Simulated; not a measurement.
# C₃H₄F₄: single points with varied inputs, part 2 of 2

Gaussian basis; the settings change from run to run. Earlier steps stand in the parts before.

**9. wB97M-V/def2-mTZVPP**

This run has unrestricted orbitals.

in.yaml reads:

```yaml
crystal:
  periodic: [false, false, false]
  atoms:
    - {symbol: C, position_ang: [-0.121419, -1.295689, -0.187421]}
    - {symbol: C, position_ang: [0.530141, -0.032404, 0.305438]}
    - {symbol: F, position_ang: [1.760712, 0.128886, -0.288788]}
    - {symbol: C, position_ang: [-0.287636, 1.214894, -0.004294]}
    - {symbol: F, position_ang: [-0.521569, 1.350360, -1.310051]}
    - {symbol: F, position_ang: [-1.470500, 1.147499, 0.621205]}
    - {symbol: F, position_ang: [0.332807, 2.316905, 0.414975]}
    - {symbol: H, position_ang: [-0.256542, -1.257574, -1.268845]}
    - {symbol: H, position_ang: [-1.093172, -1.434480, 0.288121]}
    - {symbol: H, position_ang: [0.512734, -2.147070, 0.060085]}
    - {symbol: H, position_ang: [0.679945, -0.048327, 1.389974]}
basis:
  gaussian: {orbitals: def2-mTZVPP}
magnetization: {spin_polarized: true, initial_magnetization: 0}
hamiltonian: {xc: {name: wB97M-V}}
```

Started as:

```
$ dft run in.yaml --threads 4 --pin off --events-out ev --progress --plain --max-ram 11315MiB
```

What it wrote:

```text
Functional definition: wB97M-V
  name "wB97M-V"
  cite "Mardirossian & Head-Gordon, J. Chem. Phys. 144, 214110 (2016) doi:10.1063/1.4952647"
  cite "Becke, J. Chem. Phys. 107, 8554 (1997) doi:10.1063/1.475007"
  cite "Vydrov & Van Voorhis, J. Chem. Phys. 133, 244103 (2010) doi:10.1063/1.3521275"
  # Of w^i u^j: cxij and so on, Table III.
  parameter omega = 0.3/bohr
  parameter cx = 0.15
  parameter cx01 = 1.007
  parameter cx10 = 0.259
  parameter css00 = 0.443
  parameter css04 = -1.437
  parameter css10 = -4.535
  parameter css20 = -3.390
  parameter css43 = 4.278
  parameter cos00 = 1.000
  parameter cos10 = 1.358
  parameter cos20 = 2.924
  parameter cos21 = -8.812
  parameter cos60 = -1.390
  parameter cos61 = 9.142
  parameter b = 6.0
  parameter c = 0.01
  gx(w, u) = 1 - cx + cx01*u + cx10*w
  gss(w, u) = css00 + css04*u^4 + css10*w + css20*w^2 + css43*w^4*u^3
  gos(w, u) = cos00 + cos10*w + (cos20 + cos21*u)*w^2 + (cos60 + cos61*u)*w^6
  exchange = spin_sum(e_x_unif_sr(omega)*gx(b97_w, b97_u_x)) + cx*exact_x_sr(omega) + exact_x_lr(omega)
  correlation = spin_sum(e_c_pw_mod_same_spin*gss(b97_w, b97_u_same))
      + integral(e_c_pw_mod_opposite_spin*gos(b97_w_opposite, b97_u_opposite)) + vv10(b, c)
1392 factors; their error is unknown
363 factors; integrals over basis functions are off by at most 5.6e-6 eV
mean field evaluation 1: about -14041.6259 eV, gradient 3.7e1 eV
mean field evaluation 2: about -14042.4316 eV, gradient 3.6e1 eV
mean field evaluation 4: about -14045.9035 eV, gradient 1.3e0 eV
mean field evaluation 8: about -14045.9138 eV, gradient 2.3e-2 eV
mean field evaluation 16: about -14045.9149 eV, gradient 9.9e-5 eV
mean field -14045.91485624 eV, -516.1778503038 hartree, gradient 1.9e-5 eV, S^2 0.000000; 0 other end points of the search recorded, 0 dependent functions left out
reference -14045.91488854 eV, -516.1778514907 hartree; 29, 29 occupied and 144, 144 virtual orbitals, 1392 factors
Total energy: -14045.91488854 eV, -516.1778514907 hartree
```

Run time: 12 s. Hardware: 4 threads of Arm Neoverse V1, shared host; peak memory 0.9 GiB.

⟨S²⟩ 0.000.

**10. B3LYP/def2-mTZVPP**

This run has charge +1, multiplicity 2, D4 dispersion, the search for lower states set to full.

in.yaml: that of step 9 with these lines changed.

```diff
@@ -16,3 +16,6 @@
   gaussian: {orbitals: def2-mTZVPP}
-magnetization: {spin_polarized: true, initial_magnetization: 0}
-hamiltonian: {xc: {name: wB97M-V}}
+total_charge: 1
+magnetization: {spin_polarized: true, initial_magnetization: 1}
+hamiltonian: {xc: {name: B3LYP}, dispersion: d4}
+scf: {lower_state_search: full}
+output: {forces: true}
```

The command is unchanged.

What it wrote:

```text
Functional definition: B3LYP
  name "B3LYP"
  cite "Stephens, Devlin, Chabalowski & Frisch, J. Phys. Chem. 98, 11623 (1994) doi:10.1021/j100096a001"
  cite "Becke, Phys. Rev. A 38, 3098 (1988) doi:10.1103/PhysRevA.38.3098"
  cite "Lee, Yang & Parr, Phys. Rev. B 37, 785 (1988) doi:10.1103/PhysRevB.37.785"
  cite "Vosko, Wilk & Nusair, Can. J. Phys. 58, 1200 (1980) doi:10.1139/p80-159"
  parameter a0 = 0.2
  parameter ax = 0.72
  parameter ac = 0.81
  exchange = (1 - a0 - ax)*slater_x + ax*b88_x + a0*exact_x
  correlation = (1 - ac)*vwn_rpa_c + ac*lyp_c
1392 factors; their error is unknown
mean field evaluation 1: about -14028.6245 eV, gradient 5.4e1 eV
mean field evaluation 2: about -14023.3691 eV, gradient 7.0e1 eV
mean field evaluation 4: about -14037.3538 eV, gradient 1.9e0 eV
mean field evaluation 8: about -14037.3714 eV, gradient 2.3e-1 eV
mean field evaluation 16: about -14037.3953 eV, gradient 1.5e-2 eV
mean field evaluation 32: about -14037.3953 eV, gradient 4.8e-5 eV
mean field evaluation 64: about -14037.3749 eV, gradient 1.8e0 eV
mean field -14037.39530921 eV, -515.8647627251 hartree, gradient 6.2e-6 eV, S^2 0.752262; 6 other end points of the search recorded, 0 dependent functions left out
the calculation of the forces begins
reference -14037.39551229 eV, -515.8647701882 hartree; 29, 28 occupied and 144, 145 virtual orbitals, 1392 factors
Total energy: -14037.67134503 eV, -515.8749068543 hartree
Atom 0 at    -0.121419    -1.295689    -0.187421 Å, force    -0.925749     1.412857     0.340180 eV/Å
Atom 1 at     0.530141    -0.032404     0.305438 Å, force     2.871088    -4.463503    -0.650683 eV/Å
Atom 2 at     1.760712     0.128886    -0.288788 Å, force    -0.987603     0.295574     0.590990 eV/Å
Atom 3 at    -0.287636     1.214894    -0.004294 Å, force    -3.301015     5.214759    -0.766302 eV/Å
Atom 4 at    -0.521569     1.350360    -1.310051 Å, force     0.567082    -0.811907     0.395910 eV/Å
Atom 5 at    -1.470500     1.147499     0.621205 Å, force     0.800324    -0.795056    -0.010690 eV/Å
Atom 6 at     0.332807     2.316905     0.414975 Å, force     0.373632    -0.954349     0.076148 eV/Å
Atom 7 at    -0.256542    -1.257574    -1.268845 Å, force     0.020725    -0.524844    -0.426679 eV/Å
Atom 8 at    -1.093172    -1.434480     0.288121 Å, force    -0.118411     0.137410    -0.042496 eV/Å
Atom 9 at     0.512734    -2.147070     0.060085 Å, force     0.716712    -0.297675    -0.105327 eV/Å
Atom 10 at     0.679945    -0.048327     1.389974 Å, force    -0.016785     0.786733     0.598950 eV/Å
Dipole moment:     0.063648    -0.939268     0.273223 e Å
```

It took 11 s on 4 threads of Arm Neoverse V1, shared host; peak memory 0.74 GiB.

Largest force 6.219 eV/Å, ⟨S²⟩ 0.752.

**11. All runs side by side**

| level | charge | multiplicity | geometry | functions | energy (eV) | time |
| --- | --- | --- | --- | --- | --- | --- |
| revPBE/cc-pVTZ-DK | 0 | 1 | relaxed | 266 | -14056.183 | 2.4 s |
| HF/aug-cc-pVDZ | 0 | 1 | relaxed | 197 | -13980.331 | 10 s |
| BHLYP/aug-cc-pVDZ | 0 | 1 | relaxed | 197 | -14040.205 | 4.7 s |
| PBE-QIDH/def2-mTZVP | 0 | 1 | relaxed | 145 | -14030.712 | 5.5 s |
| HSE06/def2-SVP | 0 | 1 | relaxed | 118 | -14018.867 | 1.8 s |
| r2SCAN50/pcseg-2 | 0 | 1 | scaled | 266 | -14035.494 | 4.6 s |
| B3LYP5/def2-TZVPP | -1 | 2 | shaken | 273 | -14051.557 | 14 s |
| wB97M-V/def2-mTZVPP | 0 | 1 | relaxed | 173 | -14045.915 | 12 s |
| B3LYP/def2-mTZVPP | 1 | 2 | relaxed | 173 | -14037.671 | 11 s |

**12. Results**

What follows sums up all 2 parts.

| quantity | value |
| --- | --- |
| runs | 9 |
| quickest | HSE06/def2-SVP, 1.8 s |
| slowest | B3LYP5/def2-TZVPP, 14 s |
| spread of total energies, same state and geometry | 75.9 eV |
| dipole, same state and geometry | 2.27 to 2.68 D |

What this shows: B3LYP5/def2-TZVPP took 8 times as long as HSE06/def2-SVP. The jobs differ in tasks and options as well as level. Total energies at one charge and spin differ by 76 eV between levels, so only differences within one level mean anything. At the PBE0-D4/def2-TZVP geometry and in the same state, the sound runs without point charges leave forces up to 0.70 eV/Å (HF/aug-cc-pVDZ), against 6.2 eV/Å where the atoms were moved. At that geometry and state the dipole changes by 18 % between the lowest and highest value.
